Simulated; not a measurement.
# Ga: response to strain

Aim: deform Ga (zz strain of -1 %) and compute stress, forces and field gradients with LAPW, PAW and all-electron datasets made for the crystal.

Method: DFT PBE, scalar-relativistic.

### 1 The starting structure

The structure is orthorhombic, space group Cmce (No. 64). The conventional cell has a = 4.511 Å, b = 7.645 Å, c = 4.517 Å, α = 90.00°, β = 90.00°, γ = 90.00°. Around Ga (site symmetry m) lie 7 Ga at 2.44 to 2.79 Å.

As a file:

```xyz
4
Lattice="2.2553 -3.8224 0.0000 2.2553 3.8224 0.0000 0.0000 0.0000 4.5167" Properties=species:S:1:pos:R:3 pbc="T T T"
Ga    2.2553    2.6566    0.3546
Ga    2.2553   -1.1658    1.9038
Ga    2.2553   -2.6566    4.1621
Ga    2.2553    1.1658    2.6129
```

Atoms are numbered in the order of the input: Ga1, Ga2, Ga3, Ga4.

### 2 After the deformation

Space group Cmce before, Cmce after.

### 3 LAPW, all electrons

Contents of input.yaml:

```yaml
crystal:
  lattice:
    - [2.25535, -3.8224, 0.0]
    - [2.25535, 3.8224, 0.0]
    - [0.0, 0.0, 4.471533]
  atoms:
    - { symbol: Ga, position: [0.1525, 0.8475, 0.0785] }
    - { symbol: Ga, position: [0.6525, 0.3475, 0.4215] }
    - { symbol: Ga, position: [0.8475, 0.1525, 0.9215] }
    - { symbol: Ga, position: [0.3475, 0.6525, 0.5785] }
kpoints:
  mp_grid: { grid: [9, 9, 8] }
  band_path:
    path:
      - [0.0, 0.0, 0.0]
      - [-0.5, 0.5, 0.0]
      - [-0.337035342, 0.662964658, 0.0]
      - [0.337035342, 0.337035342, 0.0]
      - [0.0, 0.0, 0.0]
      - [0.0, 0.0, 0.5]
      - [0.337035342, 0.337035342, 0.5]
      - [-0.337035342, 0.662964658, 0.5]
      - [-0.5, 0.5, 0.5]
    npoints: 5
scf:
  occupations: { method: fermi_dirac, width: 0.05 }
hamiltonian:
  xc: pbe
  pseudopotentials: { kind: all_electron, lapw: { basis_error: 0.001 } }
output:
  forces: true
  stress: true
  eigenvalues: true
```

Command:

```sh
$ dft run input.yaml --threads 1 --pin off --max-ram 6144MiB --backend cpu --events-out ev --progress --plain --runs-dir out
```

Output (excerpt; [...] marks lines left out):

```text
LAPW: plane waves up to 9.255 Å⁻¹, error target 1.0e-3 eV per atom; small_component_spin mean_spin; Ga in spheres of 1.218 Å, 21 of its electrons in bands, Dirac shells []
[...]
Pseudopotentials: kind: all_electron
Pseudopotential: Ga, LAPW, valence charge 21, Koelling and Harmon's equation, gaussian nucleus
Functional definition: PBE
[...]
Crystal: 4 atoms, lattice volume = 77.097 Å³
Basis set: ecut = 326.3742704879337 eV, 1057 PW (Γ), exchange–correlation at level 2
Bands: 51, of which v1, the nominal top of the filled ones, is band 42 counted from 1 (41 counted from 0)
Symmetry: 8 space group operations
Space group: Cmce (ITA 64), of the structure as read, at distance tolerance 4.3e-5 Å
k-points: 125 of 648
[...]
SCF iter   1: F=—  HF=-211599.461451 eV  |F-HF|=—  |Δ(HF+E_count)|=         —  Δρ=2.00e-2  dr2=2.26e-1  ethr=2.68e-4  ⟨swp⟩=2.9  Hψ=39738  notcnv=0
[...]
the basis was enlarged: its passes take 117.4 KiB over the memory plan, 1 of 1 planned eigensolver slots
[...]
SCF iter   7: F=-211599.326532 eV  HF=-211599.326532 eV  |F-HF|=1.30e-8  |Δ(HF+E_count)|=   8.49e-7  Δρ=5.88e-6  dr2=2.10e-8  ethr=7.98e-10  ⟨swp⟩=3.0  Hψ=18782  notcnv=0
[...]
NSCF: frozen V_eff on 41 k-points
SCF converged after 7 iterations
Free energy (F): -211599.326532 eV
[...]
E sigma→0 (E₀):  -211599.322481 eV
Entropy (-TS):   -0.008102 eV (-2.026 meV/atom)
Fermi energy:    11.263598 eV
[...]
--- Forces (eV/Å), atoms counted from 1 ---
  atom   1  Ga     0.00000000    -0.39296175     0.10819413
  atom   2  Ga     0.00000000    -0.39296175    -0.10819413
  atom   3  Ga    -0.00000000     0.39296175    -0.10819413
  atom   4  Ga     0.00000000     0.39296175     0.10819413
[...]
--- Stress (GPa, compression-positive) ---
        2.264138       0.000000       0.000000
        0.000000       4.118200       0.000000
        0.000000       0.000000       2.404887
  P = ⅓ Tr σ = 2.9291 GPa (29.291 kbar)
--- Band table (eV; the first three rows and the last of 125) ---
[...]
```

Wall time 52 s (1 thread of AMD EPYC 9R45 (Zen 5), shared host); peak memory 0.97 GiB.

Result: pressure 2.93 GPa; no gap; largest force 0.408 eV/Å.

### 4 PAW on the default files

Contents of input.yaml:

```yaml
crystal:
  lattice:
    - [2.25535, -3.8224, 0.0]
    - [2.25535, 3.8224, 0.0]
    - [0.0, 0.0, 4.471533]
  atoms:
    - { symbol: Ga, position: [0.1525, 0.8475, 0.0785] }
    - { symbol: Ga, position: [0.6525, 0.3475, 0.4215] }
    - { symbol: Ga, position: [0.8475, 0.1525, 0.9215] }
    - { symbol: Ga, position: [0.3475, 0.6525, 0.5785] }
kpoints:
  mp_grid: { grid: [9, 9, 8] }
scf:
  occupations: { method: fermi_dirac, width: 0.05 }
hamiltonian:
  xc: pbe
  pseudopotentials: { kind: paw }
output:
  forces: true
  stress: true
  eigenvalues: true
  efg: { contact_densities: true }
```

Command:

```sh
$ dft run input.yaml --threads 1 --pin off --max-ram 6144MiB --backend cpu --events-out ev --progress --plain --runs-dir out
```

Output (excerpt; [...] marks lines left out):

```text
[...]
Pseudopotentials: kind: paw
Pseudopotential: Ga, paw, valence charge 13, recommended cutoff 420 eV (normal)
[... 1 set-up line as earlier in the session ...]
[...]
Crystal: 4 atoms, lattice volume = 77.097 Å³
Basis set: ecut = 420 eV, 1517 PW (Γ), exchange–correlation on 60×60×60 points (8 copies of the dense FFT grid, shifted against one another)
Bands: 32, of which v1, the nominal top of the filled ones, is band 26 counted from 1 (25 counted from 0)
[... 2 set-up lines as earlier in the session ...]
k-points: 125 of 648
[...]
SCF iter   1: F=—  HF=-15132.022819 eV  |F-HF|=—  |Δ(HF+E_count)|=         —  Δρ=1.46e-3  dr2=1.77e-3  ethr=1.77e-3  ⟨swp⟩=6.0  Hψ=15668  notcnv=0  defer=6
[...]
--- Stress (GPa, compression-positive) ---
        2.239427       0.000000       0.000000
        0.000000       4.110103       0.000000
        0.000000       0.000000       2.376709
  P = ⅓ Tr σ = 2.9087 GPa (29.087 kbar)
--- PAW observables at the nuclei: V_zz in 10²¹ V/m², potentials from the cell's mean, atoms counted from 1 ---
  atom   1  Ga V_zz =    -5.502389   η = 0.1851   by run symmetry: allowed
            electrostatic potential = -4132.517294 V   contact ρ = 187431.842111 e/Å³
  atom   2  Ga V_zz =    -5.502389   η = 0.1851   by run symmetry: allowed
            electrostatic potential = -4132.517294 V   contact ρ = 187431.842111 e/Å³
  atom   3  Ga V_zz =    -5.502389   η = 0.1851   by run symmetry: allowed
            electrostatic potential = -4132.517294 V   contact ρ = 187431.842111 e/Å³
  atom   4  Ga V_zz =    -5.502389   η = 0.1851   by run symmetry: allowed
            electrostatic potential = -4132.517294 V   contact ρ = 187431.842111 e/Å³
--- Band table (eV; the first three rows and the last of 125) ---
[...]
```

It took 6.1 s on 1 thread of AMD EPYC 9R45 (Zen 5), shared host; peak memory 0.53 GiB.

In short: pressure 2.91 GPa; no gap; largest force 0.409 eV/Å; Vzz Ga1 -5.50 (η = 0.19) (10²¹ V/m²).

### 5 All-electron PAW on datasets made for the crystal

Changes to input.yaml since step 4:

```diff
@@ -16,3 +16,3 @@
   xc: pbe
-  pseudopotentials: { kind: paw }
+  pseudopotentials: { kind: all_electron, datasets: crystal }
 output:
```

Command:

```sh
$ dft run input.yaml --threads 1 --pin off --max-ram 6144MiB --backend cpu --events-out ev --progress --plain --runs-dir out
```

Output (excerpt; [...] marks lines left out):

```text
[...]
[... 1 set-up line as earlier in the session ...]
Pseudopotential: Ga, paw, valence charge 13, recommended cutoff 320 eV (normal), Koelling and Harmon's equation, gaussian nucleus
[... 1 set-up line as earlier in the session ...]
[...]
Crystal: 4 atoms, lattice volume = 77.097 Å³
Basis set: ecut = 320 eV, 1037 PW (Γ), exchange–correlation on 54×54×54 points (8 copies of the dense FFT grid, shifted against one another)
Bands: 32, of which v1, the nominal top of the filled ones, is band 26 counted from 1 (25 counted from 0)
[... 2 set-up lines as earlier in the session ...]
k-points: 125 of 648
[...]
SCF iter   1: F=—  HF=-211599.385917 eV  |F-HF|=—  |Δ(HF+E_count)|=         —  Δρ=2.71e-2  dr2=4.89e-1  ethr=1.00e-3  ⟨swp⟩=3.4  Hψ=20143  notcnv=0
[...]
--- Stress (GPa, compression-positive) ---
        2.260856       0.000000       0.000000
        0.000000       4.118013       0.000000
        0.000000       0.000000       2.402441
  P = ⅓ Tr σ = 2.9271 GPa (29.271 kbar)
--- PAW observables at the nuclei: V_zz in 10²¹ V/m², potentials from the cell's mean, atoms counted from 1 ---
  atom   1  Ga V_zz =    -5.528135   η = 0.1833   by run symmetry: allowed
            electrostatic potential = -4132.509527 V   contact ρ = 187501.547279 e/Å³
  atom   2  Ga V_zz =    -5.528135   η = 0.1833   by run symmetry: allowed
            electrostatic potential = -4132.509527 V   contact ρ = 187501.547279 e/Å³
  atom   3  Ga V_zz =    -5.528135   η = 0.1833   by run symmetry: allowed
            electrostatic potential = -4132.509527 V   contact ρ = 187501.547279 e/Å³
  atom   4  Ga V_zz =    -5.528135   η = 0.1833   by run symmetry: allowed
            electrostatic potential = -4132.509527 V   contact ρ = 187501.547279 e/Å³
--- Band table (eV; the first three rows and the last of 125) ---
[...]
```

Wall time 17 s (1 thread of AMD EPYC 9R45 (Zen 5), shared host); peak memory 0.99 GiB.

Read from it: pressure 2.93 GPa; no gap; largest force 0.408 eV/Å; Vzz Ga1 -5.53 (η = 0.18) (10²¹ V/m²).

### 6 Side by side

Stress (GPa, compression positive):

| method | xx | yy | zz | yz | xz | xy |
| --- | --- | --- | --- | --- | --- | --- |
| LAPW | 2.26 | 4.12 | 2.40 | 0.00 | 0.00 | 0.00 |
| PAW | 2.24 | 4.11 | 2.38 | 0.00 | 0.00 | 0.00 |
| crystal datasets | 2.26 | 4.12 | 2.40 | 0.00 | 0.00 | 0.00 |

Forces (eV/Å):

| atom | LAPW x | LAPW y | LAPW z | PAW x | PAW y | PAW z | crystal datasets x | crystal datasets y | crystal datasets z |
| --- | --- | --- | --- | --- | --- | --- | --- | --- | --- |
| Ga1 | 0.000 | -0.393 | 0.108 | 0.000 | -0.395 | 0.109 | 0.000 | -0.393 | 0.108 |
| Ga2 | 0.000 | -0.393 | -0.108 | 0.000 | -0.395 | -0.109 | 0.000 | -0.393 | -0.108 |
| Ga3 | 0.000 | 0.393 | -0.108 | 0.000 | 0.395 | -0.109 | 0.000 | 0.393 | -0.108 |
| Ga4 | 0.000 | 0.393 | 0.108 | 0.000 | 0.395 | 0.109 | 0.000 | 0.393 | 0.108 |

```
          method  pressure (GPa)  largest force (eV/Å)  Vzz Ga1 (10²¹ V/m²)  SCF cycles, all passes
            LAPW            2.93                 0.408                    –                       7
             PAW            2.91                 0.409                -5.50                       7
crystal datasets            2.93                 0.408                -5.53                       9
```

### 7 What came out

| quantity | value |
| --- | --- |
| pressure | LAPW 2.93, PAW 2.91, crystal datasets 2.93 GPa |
| largest shear or deviatoric stress (LAPW) | 1.19 GPa |

**Reading.** The largest part of the stress beyond the pressure is 1.19 GPa in size, in the yy component; the atoms are carried along and not relaxed. No run of the undeformed cell stands beside it, so the pressure holds what the given cell had before the change. PAW: stress within 0.03 GPa of LAPW, forces within 2 meV/Å. Crystal datasets: stress within 0.01 GPa of LAPW, forces within 1 meV/Å.
